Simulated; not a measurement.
# C₂H₁₂Al₂N₂: one molecule under many settings, part 2 of 2

Gaussian basis; the settings change from run to run.

### Step 9. revPBE0/def2-SVPD

Options: density fitting with def2-universal-jkfit, a point charge of 0.50 e beside it, D4 dispersion.

The input, in.yaml:

```yaml
crystal:
  periodic: [false, false, false]
  atoms:
    - {symbol: C, position_ang: [0.473265, 2.453469, -0.192532]}
    - {symbol: Al, position_ang: [1.183956, 0.830512, 0.646543]}
    - {symbol: N, position_ang: [1.276007, -0.626267, -0.659709]}
    - {symbol: Al, position_ang: [-0.236205, -1.557536, 0.167098]}
    - {symbol: C, position_ang: [-1.826940, -1.415057, -0.969721]}
    - {symbol: N, position_ang: [-0.252638, -0.158773, 1.538272]}
    - {symbol: H, position_ang: [1.197344, 2.910476, -0.875072]}
    - {symbol: H, position_ang: [-0.434518, 2.256335, -0.774195]}
    - {symbol: H, position_ang: [0.218259, 3.217679, 0.549066]}
    - {symbol: H, position_ang: [2.492555, 0.812453, 1.560435]}
    - {symbol: H, position_ang: [1.123658, -0.342820, -1.620909]}
    - {symbol: H, position_ang: [2.145561, -1.146832, -0.642877]}
    - {symbol: H, position_ang: [0.267139, -2.929472, 0.809272]}
    - {symbol: H, position_ang: [-1.748717, -2.045897, -1.861334]}
    - {symbol: H, position_ang: [-1.998105, -0.389683, -1.317018]}
    - {symbol: H, position_ang: [-2.734066, -1.729930, -0.443389]}
    - {symbol: H, position_ang: [-1.128038, 0.346118, 1.617056]}
    - {symbol: H, position_ang: [-0.018506, -0.484774, 2.469023]}
basis:
  gaussian: {orbitals: def2-SVPD, fitting: {mean_field: def2-universal-jkfit}, point_charges: [{charge: 0.50, position_ang: [5.933, -0.615, -0.239]}]}
hamiltonian: {xc: {name: revPBE0}, dispersion: d4}
output: {forces: true}
```

Launch:

```
$ dft run in.yaml --threads 4 --pin off --events-out ev --progress --plain --max-ram 11315MiB
```

The program printed, shortened:

```text
Functional definition: revPBE0
  name "revPBE0"
  cite "Zhang & Yang, Phys. Rev. Lett. 80, 890 (1998) doi:10.1103/PhysRevLett.80.890"
  cite "Adamo & Barone, J. Chem. Phys. 110, 6158 (1999) doi:10.1063/1.478522"
  cite "Perdew, Burke & Ernzerhof, Phys. Rev. Lett. 77, 3865 (1996) doi:10.1103/PhysRevLett.77.3865"
[...]
776 factors; integrals over basis functions are off by at most 3.5e-1 eV
[...]
mean field -18435.59005596 eV, -677.4954384649 hartree, gradient 3.1e-5 eV, S^2 0.000000; 0 other end points of the search recorded, 0 dependent functions left out
[...]
reference -18435.59012702 eV, -677.4954410763 hartree; 32, 32 occupied and 192, 192 virtual orbitals, 776 factors
Total energy: -18436.54114397 eV, -677.5303903045 hartree
Atom 0 at     0.473265     2.453469    -0.192532 Å, force     0.156263    -0.225315     0.112318 eV/Å
[...]
Atom 8 at     0.218259     3.217679     0.549066 Å, force    -0.066353     0.188148     0.164560 eV/Å
Atom 9 at     2.492555     0.812453     1.560435 Å, force     0.189343    -0.052505    -0.005039 eV/Å
Atom 10 at     1.123658    -0.342820    -1.620909 Å, force    -0.046038     0.039657    -0.184726 eV/Å
Atom 11 at     2.145561    -1.146832    -0.642877 Å, force     0.046614    -0.134877    -0.036207 eV/Å
Atom 12 at     0.267139    -2.929472     0.809272 Å, force     0.080804    -0.007991     0.008206 eV/Å
Atom 13 at    -1.748717    -2.045897    -1.861334 Å, force    -0.001538    -0.144606    -0.225252 eV/Å
Atom 14 at    -1.998105    -0.389683    -1.317018 Å, force    -0.056130     0.242536    -0.089933 eV/Å
Atom 15 at    -2.734066    -1.729930    -0.443389 Å, force    -0.215333    -0.069468     0.120429 eV/Å
Atom 16 at    -1.128038     0.346118     1.617056 Å, force    -0.157539     0.089565     0.030847 eV/Å
Atom 17 at    -0.018506    -0.484774     2.469023 Å, force    -0.006214    -0.056316     0.169997 eV/Å
Dipole moment:    -0.274025     0.082621    -0.060872 e Å
```

Wall time 5.5 s (4 threads of Intel Xeon Platinum 8375C at 2.90GHz, shared host); peak memory 0.44 GiB.

Largest force 0.457 eV/Å, dipole 1.41 D.

### Step 10. PBEsol/aug-cc-pVTZ

Options: relativity set to scalar.

in.yaml, as its differences from that of step 9:

```diff
@@ -22,4 +22,4 @@
 basis:
-  gaussian: {orbitals: def2-SVPD, fitting: {mean_field: def2-universal-jkfit}, point_charges: [{charge: 0.50, position_ang: [5.933, -0.615, -0.239]}]}
-hamiltonian: {xc: {name: revPBE0}, dispersion: d4}
+  gaussian: {orbitals: aug-cc-pVTZ}
+hamiltonian: {xc: {name: PBEsol}, pseudopotentials: {relativity: scalar}}
 output: {forces: true}
```

Same command.

The program printed, shortened:

```text
Functional definition: PBEsol
  name "PBEsol"
  cite "Perdew et al., Phys. Rev. Lett. 100, 136406 (2008) doi:10.1103/PhysRevLett.100.136406"
  cite "Perdew, Burke & Ernzerhof, Phys. Rev. Lett. 77, 3865 (1996) doi:10.1103/PhysRevLett.77.3865"
  parent pbesol
[...]
2276 factors; their error is unknown
[...]
mean field -18411.45608469 eV, -676.6085313791 hartree, gradient 3.5e-5 eV, S^2 0.000000; 0 other end points of the search recorded, 0 dependent functions left out
[...]
reference -18411.45617869 eV, -676.6085348335 hartree; 32, 32 occupied and 528, 528 virtual orbitals, 2276 factors
Total energy: -18411.45617869 eV, -676.6085348335 hartree
Relativity: scalar
Atom 0 at     0.473265     2.453469    -0.192532 Å, force     0.069985    -0.190795     0.089531 eV/Å
Atom 1 at     1.183956     0.830512     0.646543 Å, force    -0.021781     0.115478    -0.038722 eV/Å
[...]
Atom 8 at     0.218259     3.217679     0.549066 Å, force    -0.059578     0.190778     0.192117 eV/Å
Atom 9 at     2.492555     0.812453     1.560435 Å, force     0.125267    -0.017179     0.090624 eV/Å
Atom 10 at     1.123658    -0.342820    -1.620909 Å, force    -0.062192     0.119474    -0.410799 eV/Å
Atom 11 at     2.145561    -1.146832    -0.642877 Å, force     0.371862    -0.220580    -0.001220 eV/Å
Atom 12 at     0.267139    -2.929472     0.809272 Å, force     0.060848    -0.125544     0.068858 eV/Å
Atom 13 at    -1.748717    -2.045897    -1.861334 Å, force     0.023914    -0.163590    -0.221656 eV/Å
Atom 14 at    -1.998105    -0.389683    -1.317018 Å, force    -0.042760     0.257270    -0.086789 eV/Å
Atom 15 at    -2.734066    -1.729930    -0.443389 Å, force    -0.225202    -0.084844     0.137299 eV/Å
Atom 16 at    -1.128038     0.346118     1.617056 Å, force    -0.373586     0.214778     0.036818 eV/Å
Atom 17 at    -0.018506    -0.484774     2.469023 Å, force     0.092479    -0.135649     0.400024 eV/Å
Dipole moment:    -0.087238     0.066952    -0.075034 e Å
```

It took 23 s on 4 threads of Intel Xeon Platinum 8375C at 2.90GHz, shared host; peak memory 1.7 GiB.

Largest force 0.432 eV/Å, dipole 0.64 D.

### Step 11. All runs side by side

```csv
level,charge,multiplicity,geometry,functions,energy (eV),time
B2GP-PLYP/def2-TZVP,1,2,relaxed,270,-18426.420,78 s
SPW92/x2c-TZVPPall,0,3,relaxed,376,-18367.115,70 s
RPBE/6-31++G**,0,1,relaxed,194,-18446.464,3 s
wB97X/def2-SVPD,0,3,relaxed,224,-18431.643,5.2 min
HF/aug-pcseg-2,0,1,shaken,560,-18377.962,31 s
CAM-B3LYP/aug-pcseg-2,0,1,shaken,560,-18437.459,31 s
r2SCAN/def2-TZVP,0,1,shaken,270,-18445.843,10 s
revPBE0/def2-SVPD,0,1,"relaxed, point charge",224,-18436.541,5.5 s
PBEsol/aug-cc-pVTZ,0,1,relaxed,560,-18411.456,23 s
```

### Step 12. Results

The summary covers parts 1 to 2.

| quantity | value |
| --- | --- |
| runs | 9 |
| quickest | RPBE/6-31++G**, 3 s |
| slowest | wB97X/def2-SVPD, 5.2 min |
| spread of total energies, same state and geometry | 35.0 eV |

**Reading.** Run time spans a factor of 105, from RPBE/6-31++G** to wB97X/def2-SVPD. The jobs differ in tasks and options as well as level. The totals spread over 35 eV; they can't be compared across methods or bases. Some of these runs are scalar-relativistic and others not, which shifts the totals of all-electron atoms past neon by several eV an atom and more; core potentials, where a basis has them, take the core out of the total altogether. At the PBE0-D4/def2-TZVP geometry and in the same state, the sound runs without point charges leave forces up to 0.43 eV/Å (PBEsol/aug-cc-pVTZ), against 41.5 eV/Å where the atoms were moved.
